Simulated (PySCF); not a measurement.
# monofluorogermane (GeH3F): NMR shifts, electronic excitations and K edges in gas and solvents

Aim: compute the NMR shifts, electronic excitations and K edges of monofluorogermane (GeH3F) (`[F][GeH3]`), and see what a dielectric continuum does where one was used.

The runs use PySCF 2.14.0, with density-fitted response routines of our own; the level of theory stands in each step. All values are computed, except where a source is named. Atoms count from 0, in the outputs and in this text.

**The experiment to reproduce.**

From NIST CCCBDB Release 22 (SRD 101), experimental dipoles, for the gas: dipole moment 2.33 D.

The runs below are set against these values where they give the same quantity.

**1. The molecule as given**

5 atoms, charge 0, multiplicity 1; geometry from: GFN2-xTB.

Bonds of the start (Å): F0–Ge1 1.73, Ge1–H2 1.49, Ge1–H3 1.49, Ge1–H4 1.49.

**2. Relaxing the molecule at PBE0-D3(BJ)/def2-SVP**

Job settings and geometry (Å):

```
{"job": {"xc": "PBE0", "basis": "def2-SVP", "d3": "d3bj", "grid": 1, "kind": "geom"}, "charge": 0, "multiplicity": 1}
F      1.573341    -0.119533     0.243893
Ge    -0.135152     0.011047    -0.025174
H     -0.724940    -0.441908     1.269648
H     -0.328802     1.460406    -0.327732
H     -0.375824    -0.907159    -1.177821
```

Run with:

```
OMP_NUM_THREADS=1 python probes_run.py task.json out
```

The driver reads the jobs from task.json and runs them one after another.

Standard output:

```text
step   0  E = -2177.96128549  max force = 0.014878
step   1  E = -2177.96398837  max force = 0.008255
step   2  E = -2177.96438478  max force = 0.000159
step   3  E = -2177.96439021  max force = 0.000145
optimisation converged
```

Run time: 4.3 s. Hardware: 1 thread of Arm Neoverse V1, shared host; peak memory 0.29 GiB.

The steps of the relaxation:

```csv
step,energy from step 0 (eV),largest force component (eV/Å)
0,0.0000,0.7651
1,-0.0735,0.4245
2,-0.0843,0.0082
3,-0.0845,0.0075
```

Distances of close pairs at the start and the end, largest changes first:

```csv
bond,before (Å),after (Å),change (Å)
Ge1–H4,1.493,1.536,+0.043
Ge1–H2,1.493,1.536,+0.042
Ge1–H3,1.493,1.535,+0.042
F0–Ge1,1.734,1.744,+0.009
```

The end geometry stands in the next job.

| at the end point | value |
| --- | --- |
| point group (found at 0.08 Å tolerance) | C3v |
| rotational constants (GHz, main isotopes) | 77.203, 9.893, 9.892 |
| dipole moment (D) | 2.11 |

**3. Shielding tensors: PBE0/pcSseg-1 in acetone**

Job settings and geometry (Å):

```
{"job": {"kind": "nmr", "xc": "PBE0", "basis": "pcSseg-1", "solvent": "acetone", "pop": true}, "charge": 0, "multiplicity": 1}
F      1.870730     0.260146     0.056695
Ge     0.155565     0.363797    -0.240287
H     -0.539948    -0.097263     1.048723
H     -0.142914     1.833914    -0.567781
H     -0.146720    -0.565428    -1.425149
```

Level: GIAO PBE0/pcSseg-1 NMR shielding, non-relativistic, IEF-PCM acetone.

Standard output:

```text
coarse grid: 20136 points
cycle   1  E = -2177.9946150449  dE = -7.413e-01  |g| = 1.012e+00  |ddm| = 1.993e+00
cycle   2  E = -2177.8781286278  dE =  1.165e-01  |g| = 1.321e+00  |ddm| = 1.112e+00
cycle   3  E = -2178.0787564653  dE = -2.006e-01  |g| = 1.844e-01  |ddm| = 7.506e-01
cycle   4  E = -2178.0832212074  dE = -4.465e-03  |g| = 5.163e-02  |ddm| = 1.031e-01
cycle   5  E = -2178.0834595751  dE = -2.384e-04  |g| = 2.499e-03  |ddm| = 2.471e-02
cycle   6  E = -2178.0834601772  dE = -6.021e-07  |g| = 3.027e-04  |ddm| = 1.743e-03
final grid: 40760 points
cycle   7  E = -2178.0834229725  dE = -2.879e-09  |g| = 4.139e-04  |ddm| = 4.392e-04
cycle   8  E = -2178.0834229465  dE =  2.594e-08  |g| = 5.957e-04  |ddm| = 4.716e-04
cycle   9  E = -2178.0834229950  dE = -4.850e-08  |g| = 4.075e-05  |ddm| = 2.866e-04
cycle  10  E = -2178.0834229952  dE = -1.328e-10  |g| = 5.216e-06  |ddm| = 1.946e-05
converged SCF energy = -2178.0834229952

GIAO shielding tensors (ppm)
atom      isotropic    diamagn.    paramagn.     s11        s22        s33       span
  0 F      451.671     477.084     -25.413    407.721    473.408    473.884     66.163
  1 Ge    1346.928    2755.380   -1408.452   1220.049   1220.848   1599.887    379.838
  2 H       25.753      27.535      -1.782     19.818     21.717     35.725     15.908
  3 H       25.756      27.191      -1.435     19.819     21.720     35.729     15.910
  4 H       25.750      27.380      -1.630     19.827     21.705     35.717     15.890
```

Run time: 2.9 s. Hardware: 1 thread of Arm Neoverse V1, shared host; peak memory 0.35 GiB.

Shifts follow as δ = σ(reference) − σ, with reference shieldings (ppm) from runs at the same level and on the same kind of geometry: ¹H TMS 31.24, ¹⁹F CFCl3 180.4, ⁷³Ge GeMe4 1329. The references are single molecules in the same continuum, so shifts against H2O, NH3, PH3, H3PO4 or CFCl3 are not on the usual liquid scales and can be off by tens of ppm. Atoms listed in one row are averaged.

```csv
atoms,environment,σ (ppm),δ (ppm)
"H2, H3, H4",hydrogen on a germanium bonded to F,25.75,5.49
F0,fluorine bonded to Ge,451.7,-271.3
Ge1,"germanium bonded to F, 3 H",1347,-18
```

Charges from the same density, by scheme (e):

| atoms | Mulliken | IAO | Hirshfeld | ESP fit |
| --- | --- | --- | --- | --- |
| F0 | -0.53 | -0.55 | -0.28 | -0.36 |
| Ge1 | 0.56 | 0.82 | 0.43 | 0.55 |

Mayer bond orders: F0–Ge1 0.76.

**4. Shielding tensors: PBE0/pcSseg-1 in chloroform**

Job settings and geometry (Å):

```
{"job": {"kind": "nmr", "xc": "PBE0", "basis": "pcSseg-1", "solvent": "chloroform", "pop": false}, "charge": 0, "multiplicity": 1}
F      1.870730     0.260146     0.056695
Ge     0.155565     0.363797    -0.240287
H     -0.539948    -0.097263     1.048723
H     -0.142914     1.833914    -0.567781
H     -0.146720    -0.565428    -1.425149
```

Level: GIAO PBE0/pcSseg-1 NMR shielding, non-relativistic, IEF-PCM chloroform.

Standard output:

```text
coarse grid: 20136 points
cycle   1  E = -2177.9926586098  dE = -7.394e-01  |g| = 1.014e+00  |ddm| = 1.993e+00
cycle   2  E = -2177.8688856885  dE =  1.238e-01  |g| = 1.339e+00  |ddm| = 1.132e+00
cycle   3  E = -2178.0773842511  dE = -2.085e-01  |g| = 1.917e-01  |ddm| = 7.717e-01
cycle   4  E = -2178.0822468856  dE = -4.863e-03  |g| = 5.235e-02  |ddm| = 1.078e-01
cycle   5  E = -2178.0824914116  dE = -2.445e-04  |g| = 2.678e-03  |ddm| = 2.523e-02
cycle   6  E = -2178.0824921174  dE = -7.058e-07  |g| = 3.373e-04  |ddm| = 1.970e-03
final grid: 40760 points
cycle   7  E = -2178.0824548841  dE =  5.684e-11  |g| = 4.737e-04  |ddm| = 5.070e-04
cycle   8  E = -2178.0824548506  dE =  3.346e-08  |g| = 6.799e-04  |ddm| = 5.478e-04
cycle   9  E = -2178.0824549131  dE = -6.255e-08  |g| = 5.116e-05  |ddm| = 3.304e-04
cycle  10  E = -2178.0824549134  dE = -2.165e-10  |g| = 4.040e-06  |ddm| = 2.489e-05
converged SCF energy = -2178.0824549134

GIAO shielding tensors (ppm)
atom      isotropic    diamagn.    paramagn.     s11        s22        s33       span
  0 F      450.274     476.797     -26.523    406.226    472.052    472.545     66.319
  1 Ge    1349.569    2755.357   -1405.788   1223.113   1223.891   1601.702    378.589
  2 H       25.785      27.573      -1.788     19.850     21.743     35.761     15.911
  3 H       25.787      27.226      -1.439     19.851     21.746     35.764     15.913
  4 H       25.781      27.417      -1.636     19.859     21.732     35.752     15.893
```

Run time: 2 s. Hardware: 1 thread of Arm Neoverse V1, shared host; peak memory 0.35 GiB.

This run: δ F0 -270.7, Ge1 -20, H2 5.46 ppm (means over like atoms).

**5. Excited states and response: CAM-B3LYP/def2-SVPD**

Job settings and geometry (Å):

```
{"job": {"kind": "uv", "xc": "CAM-B3LYP", "basis": "def2-SVPD", "dynamic": true, "nstates": 6, "ntriplets": 0}, "charge": 0, "multiplicity": 1}
F      1.870730     0.260146     0.056695
Ge     0.155565     0.363797    -0.240287
H     -0.539948    -0.097263     1.048723
H     -0.142914     1.833914    -0.567781
H     -0.146720    -0.565428    -1.425149
```

With the program's defaults for keys left out, this is: TDDFT CAM-B3LYP/def2-SVPD, vertical, gas phase, core orbitals frozen in the response.

Standard output:

```text
coarse grid: 20136 points
cycle   1  E = -2178.3641338143  dE = -7.242e-01  |g| = 6.652e-01  |ddm| = 2.133e+00
cycle   2  E = -2178.2975693609  dE =  6.656e-02  |g| = 9.663e-01  |ddm| = 1.061e+00
cycle   3  E = -2178.4330268850  dE = -1.355e-01  |g| = 7.775e-02  |ddm| = 5.966e-01
cycle   4  E = -2178.4337539424  dE = -7.271e-04  |g| = 2.193e-02  |ddm| = 8.104e-02
cycle   5  E = -2178.4338156546  dE = -6.171e-05  |g| = 2.166e-03  |ddm| = 1.974e-02
cycle   6  E = -2178.4338169511  dE = -1.297e-06  |g| = 2.398e-04  |ddm| = 4.949e-03
final grid: 40760 points
cycle   7  E = -2178.4337723258  dE = -2.417e-08  |g| = 1.954e-04  |ddm| = 9.070e-04
cycle   8  E = -2178.4337723224  dE =  3.420e-09  |g| = 2.563e-04  |ddm| = 2.825e-04
cycle   9  E = -2178.4337723326  dE = -1.027e-08  |g| = 1.535e-05  |ddm| = 1.601e-04
cycle  10  E = -2178.4337723327  dE = -7.049e-11  |g| = 6.748e-06  |ddm| = 2.917e-05
converged SCF energy = -2178.4337723327

Static polarisability (au): isotropic 31.949, principal 30.418 32.712 32.719

Singlet excitations
state   eV       nm        f      main configurations
  1   7.8401    158.1   0.00024   H->L 0.91
  2   7.8416    158.1   0.00027   H-1->L 0.91
  3   8.9262    138.9   0.15592   H->L+1 0.94
  4   8.9272    138.9   0.15581   H-1->L+1 0.94
  5   9.4340    131.4   0.00000   H-1->L+3 0.24, H->L+2 0.24, H-1->L+2 0.24
  6   9.9226    125.0   0.03462   H-2->L 0.45, H-1->L+2 0.17, H->L+3 0.17
```

It took 3.8 s on 1 thread of Arm Neoverse V1, shared host; peak memory 0.38 GiB.

The orbitals next to the gap, with their largest atomic shares:

| orbital | eV | atoms |
| --- | --- | --- |
| HOMO−3 | -13.44 | F0 75 %, Ge1 14 %, H3 5 % |
| HOMO−2 | -13.44 | F0 75 %, Ge1 14 %, H4 6 % |
| HOMO−1 | -11.17 | Ge1 34 %, H2 27 %, F0 22 % |
| HOMO | -11.17 | Ge1 34 %, H4 24 %, F0 22 % |
| LUMO | 0.58 | Ge1 52 %, F0 14 %, H4 12 % |
| LUMO+1 | 0.87 | Ge1 58 %, H4 12 %, H2 12 % |
| LUMO+2 | 2.10 | Ge1 60 %, H4 15 %, H2 13 % |

With each of the 6 states as a Gaussian band of 0.4 eV half-width at 1/e, the curve within the window shown has maxima at 139 nm (ε 13,000), 125 nm (ε 1,400) L/(mol cm). Beyond the last state computed it falls off for lack of states. The curve at chosen wavelengths:

(nm, ε (L/mol/cm)): (121, 799), (123, 1257), (125, 1431), (127, 1341), (129, 1509), (131, 2706), (133, 5355), (135, 8897), (137, 11799), (139, 12574), (141, 10942), (143, 7904), (145, 4813), (146, 3539), (148, 1715), (150, 728), (152, 280), (154, 105), (156, 46), (158, 28), (160, 21), (162, 16), (164, 12), (166, 8), (168, 5), (170, 3)

Ground-state properties from the same run:

```
           property  computed  measured
  dipole moment (D)      2.32      2.33
polarisability (Å³)      4.73         –
 HOMO–LUMO gap (eV)     11.74         –
      −ε(HOMO) (eV)     11.17         –
C6 with itself (au)       385         –
```

Measured: gas; NIST CCCBDB Release 22 (SRD 101), experimental dipoles.

**6. TDDFT and polarisability: CAM-B3LYP/def2-SVPD in acetone**

Job settings and geometry (Å):

```
{"job": {"kind": "uv", "xc": "CAM-B3LYP", "basis": "def2-SVPD", "solvent": "acetone", "nstates": 6, "ntriplets": 0}, "charge": 0, "multiplicity": 1}
F      1.870730     0.260146     0.056695
Ge     0.155565     0.363797    -0.240287
H     -0.539948    -0.097263     1.048723
H     -0.142914     1.833914    -0.567781
H     -0.146720    -0.565428    -1.425149
```

Level: TDDFT CAM-B3LYP/def2-SVPD, vertical, IEF-PCM acetone (non-equilibrium linear response), core orbitals frozen in the response.

Standard output:

```text
coarse grid: 20136 points
cycle   1  E = -2178.3731262282  dE = -7.329e-01  |g| = 6.552e-01  |ddm| = 2.134e+00
cycle   2  E = -2178.3217040003  dE =  5.142e-02  |g| = 9.073e-01  |ddm| = 1.015e+00
cycle   3  E = -2178.4376072218  dE = -1.159e-01  |g| = 6.943e-02  |ddm| = 5.492e-01
cycle   4  E = -2178.4382031977  dE = -5.960e-04  |g| = 1.954e-02  |ddm| = 7.425e-02
cycle   5  E = -2178.4382520922  dE = -4.889e-05  |g| = 2.079e-03  |ddm| = 2.074e-02
cycle   6  E = -2178.4382533393  dE = -1.247e-06  |g| = 1.693e-04  |ddm| = 5.937e-03
final grid: 40760 points
cycle   7  E = -2178.4382086546  dE = -1.985e-08  |g| = 9.612e-05  |ddm| = 7.688e-04
cycle   8  E = -2178.4382086546  dE =  4.820e-11  |g| = 1.128e-04  |ddm| = 1.747e-04
cycle   9  E = -2178.4382086565  dE = -1.928e-09  |g| = 1.105e-05  |ddm| = 7.171e-05
cycle  10  E = -2178.4382086566  dE = -3.774e-11  |g| = 1.955e-06  |ddm| = 1.978e-05
converged SCF energy = -2178.4382086566

Static polarisability (au): isotropic 40.169, principal 36.623 41.941 41.944

Singlet excitations
state   eV       nm        f      main configurations
  1   7.8397    158.1   0.00154   H->L 0.91
  2   7.8419    158.1   0.00165   H-1->L 0.91
  3   8.9074    139.2   0.23101   H->L+1 0.91
  4   8.9091    139.2   0.23058   H-1->L+1 0.91
  5   9.4439    131.3   0.00000   H->L+2 0.28, H-1->L+3 0.28, H->L+3 0.21
  6  10.0171    123.8   0.13673   H->L+3 0.34, H-1->L+2 0.33, H-2->L 0.17
```

It took 3.2 s on 1 thread of Arm Neoverse V1, shared host; peak memory 0.39 GiB.

This run: HOMO -10.97 eV, LUMO 0.75 eV; lowest singlet 7.84 eV.

**7. Excited states and response: CAM-B3LYP/def2-SVPD in chloroform**

Job settings and geometry (Å):

```
{"job": {"kind": "uv", "xc": "CAM-B3LYP", "basis": "def2-SVPD", "solvent": "chloroform", "nstates": 6, "ntriplets": 0}, "charge": 0, "multiplicity": 1}
F      1.870730     0.260146     0.056695
Ge     0.155565     0.363797    -0.240287
H     -0.539948    -0.097263     1.048723
H     -0.142914     1.833914    -0.567781
H     -0.146720    -0.565428    -1.425149
```

Method: TDDFT CAM-B3LYP/def2-SVPD, vertical, IEF-PCM chloroform (non-equilibrium linear response), core orbitals frozen in the response.

Standard output:

```text
coarse grid: 20136 points
cycle   1  E = -2178.3711678861  dE = -7.310e-01  |g| = 6.571e-01  |ddm| = 2.134e+00
cycle   2  E = -2178.3170394698  dE =  5.413e-02  |g| = 9.186e-01  |ddm| = 1.023e+00
cycle   3  E = -2178.4365140422  dE = -1.195e-01  |g| = 7.090e-02  |ddm| = 5.582e-01
cycle   4  E = -2178.4371323910  dE = -6.183e-04  |g| = 2.006e-02  |ddm| = 7.565e-02
cycle   5  E = -2178.4371839219  dE = -5.153e-05  |g| = 2.110e-03  |ddm| = 2.064e-02
cycle   6  E = -2178.4371851908  dE = -1.269e-06  |g| = 1.820e-04  |ddm| = 5.679e-03
final grid: 40760 points
cycle   7  E = -2178.4371405198  dE = -2.069e-08  |g| = 1.145e-04  |ddm| = 7.855e-04
cycle   8  E = -2178.4371405194  dE =  4.425e-10  |g| = 1.396e-04  |ddm| = 1.860e-04
cycle   9  E = -2178.4371405224  dE = -3.009e-09  |g| = 1.127e-05  |ddm| = 8.852e-05
cycle  10  E = -2178.4371405224  dE = -2.410e-11  |g| = 2.773e-06  |ddm| = 2.177e-05
converged SCF energy = -2178.4371405224

Static polarisability (au): isotropic 37.900, principal 35.015 39.342 39.344

Singlet excitations
state   eV       nm        f      main configurations
  1   7.8349    158.2   0.00124   H->L 0.92
  2   7.8369    158.2   0.00134   H-1->L 0.92
  3   8.8781    139.7   0.24570   H->L+1 0.91
  4   8.8797    139.6   0.24530   H-1->L+1 0.91
  5   9.4294    131.5   0.00000   H->L+2 0.30, H-1->L+3 0.30, H->L+3 0.19
  6   9.9800    124.2   0.13334   H->L+3 0.33, H-1->L+2 0.32, H-2->L 0.18
```

Run time: 3.2 s. Hardware: 1 thread of Arm Neoverse V1, shared host; peak memory 0.39 GiB.

Key values: HOMO -11.01 eV, LUMO 0.73 eV; lowest singlet 7.83 eV.

**8. Core excitations: BHandHLYP/def2-SVPD+aug-pcX-1+pcseg-1**

Job settings and geometry (Å):

```
{"job": {"kind": "xas", "xc": "BHandHLYP", "basis": {"default": "aug-pcX-1", "H": "pcseg-1", "Ge": "def2-SVPD"}}, "charge": 0, "multiplicity": 1}
F      1.870730     0.260146     0.056695
Ge     0.155565     0.363797    -0.240287
H     -0.539948    -0.097263     1.048723
H     -0.142914     1.833914    -0.567781
H     -0.146720    -0.565428    -1.425149
```

Method: core-valence-separated TDA BHandHLYP/aug-pcX-1 H:pcseg-1 Ge:def2-SVPD, K edges, non-relativistic, gas phase.

Standard output:

```text
coarse grid: 20136 points
cycle   1  E = -2178.2775077376  dE = -7.605e-01  |g| = 6.070e-01  |ddm| = 2.009e+00
cycle   2  E = -2178.2442880641  dE =  3.322e-02  |g| = 8.177e-01  |ddm| = 8.064e-01
cycle   3  E = -2178.3366221657  dE = -9.233e-02  |g| = 4.663e-02  |ddm| = 4.458e-01
cycle   4  E = -2178.3368709815  dE = -2.488e-04  |g| = 2.189e-02  |ddm| = 5.401e-02
cycle   5  E = -2178.3369224799  dE = -5.150e-05  |g| = 2.139e-03  |ddm| = 1.257e-02
cycle   6  E = -2178.3369235056  dE = -1.026e-06  |g| = 3.099e-04  |ddm| = 2.685e-03
final grid: 40760 points
cycle   7  E = -2178.3368939708  dE = -2.358e-08  |g| = 3.121e-04  |ddm| = 5.787e-04
cycle   8  E = -2178.3368939657  dE =  5.120e-09  |g| = 3.822e-04  |ddm| = 3.181e-04
cycle   9  E = -2178.3368939853  dE = -1.960e-08  |g| = 1.491e-05  |ddm| = 1.817e-04
cycle  10  E = -2178.3368939854  dE = -8.777e-11  |g| = 8.491e-06  |ddm| = 2.467e-05
converged SCF energy = -2178.3368939854

F K edge
   eV          f      from atoms
  683.106   0.02208   F0
  685.683   0.00259   F0
  686.279   0.00902   F0
  686.284   0.00896   F0
  687.373   0.00274   F0
  688.025   0.00722   F0
  688.026   0.00717   F0
  688.863   0.01051   F0
```

It took 1.4 s on 1 thread of Arm Neoverse V1, shared host; peak memory 0.39 GiB.

**9. Side by side: NMR shifts**

Shifts (ppm), means over like atoms, with basis size and wall time:

```
                        run    H2      F0  Ge1  functions   time
   PBE0/pcSseg-1 in acetone  5.49  -271.3  -18         73  2.9 s
PBE0/pcSseg-1 in chloroform  5.46  -270.7  -20         73    2 s
```

The continuum's effect on the ground state:

```csv
solvent,ε,polarisation energy (Eh),μ (D)
chloroform,4.71,-0.0034,2.49
acetone,20.49,-0.0046,2.59
```

**10. Side by side: electronic excitations**

Excitations and ground-state properties, with basis size and wall time:

```
                              run  lowest singlet (eV)  brightest (eV)      f  gap (eV)  α (Å³)  μ (D)  functions   time
              CAM-B3LYP/def2-SVPD                 7.84            8.93  0.156     11.74    4.73   2.32         85  3.8 s
   CAM-B3LYP/def2-SVPD in acetone                 7.84            8.91  0.231     11.72    5.95   2.81         85  3.2 s
CAM-B3LYP/def2-SVPD in chloroform                 7.83            8.88  0.246     11.74    5.62   2.69         85  3.2 s
```

The continuum's effect on the ground state:

```
   solvent      ε  polarisation energy (Eh)  μ (D)
chloroform   4.71                   -0.0038   2.69
   acetone  20.49                   -0.0051   2.81
```

**11. Outcome**

```
                                                                       quantity                                                  value
                                                                    point group                                                    C3v
                                           rotational constants (main isotopes)                                  77.20, 9.89, 9.89 GHz
¹H shifts against TMS (PBE0/pcSseg-1, acetone, means over atoms taken as alike)                                               5.49 ppm
                              ¹⁹F shifts against CFCl3 (PBE0/pcSseg-1, acetone)                                             -271.3 ppm
                             ⁷³Ge shifts against GeMe4 (PBE0/pcSseg-1, acetone)                                                -18 ppm
                                           lowest singlet (CAM-B3LYP/def2-SVPD)                            7.84 eV (158 nm), f = 0.000
                                       brightest single state of those computed                            state 3, 8.93 eV, f = 0.156
                                                                       F K edge  first line 683.11 eV, strongest 683.11 eV (f = 0.022)
                                                      range of the shift of Ge1                                         -20 to -18 ppm
                                                    range of the lowest singlet                                        7.83 to 7.84 eV
```

In words: The optimisation took 3 steps and gained 0.084 eV; among the close pairs (by a distance rule), Ge1–H4 changed most, from 1.493 to 1.536 Å. At PBE0/pcSseg-1: The widest tensor belongs to Ge1: span 380 ppm, with a paramagnetic part of -1408 ppm. The lowest singlet, at 7.84 eV, is HOMO→LUMO 0.91 and is dark; of the 6 states computed, the strongest absorption comes from states 3 to 4 together at 8.93 eV. The dipole moment, 2.32 D, compares with 2.33 D measured. At the F edge the strongest single line lifts a 1s electron of F0 into LUMO (weight 0.71), and it is the first line. Absolute edge energies from this method are off by several eV; spacings are better. Across the 2 runs the shift of Ge1 moves most, between -20 (PBE0/pcSseg-1 in chloroform) and -18 ppm (PBE0/pcSseg-1 in acetone). The continuum holds electrostatics alone: no hydrogen bonds to the solvent, and the gas-phase geometry is kept. Spin-orbit coupling is left out, which matters for shieldings and couplings at and beside the heavy atoms.
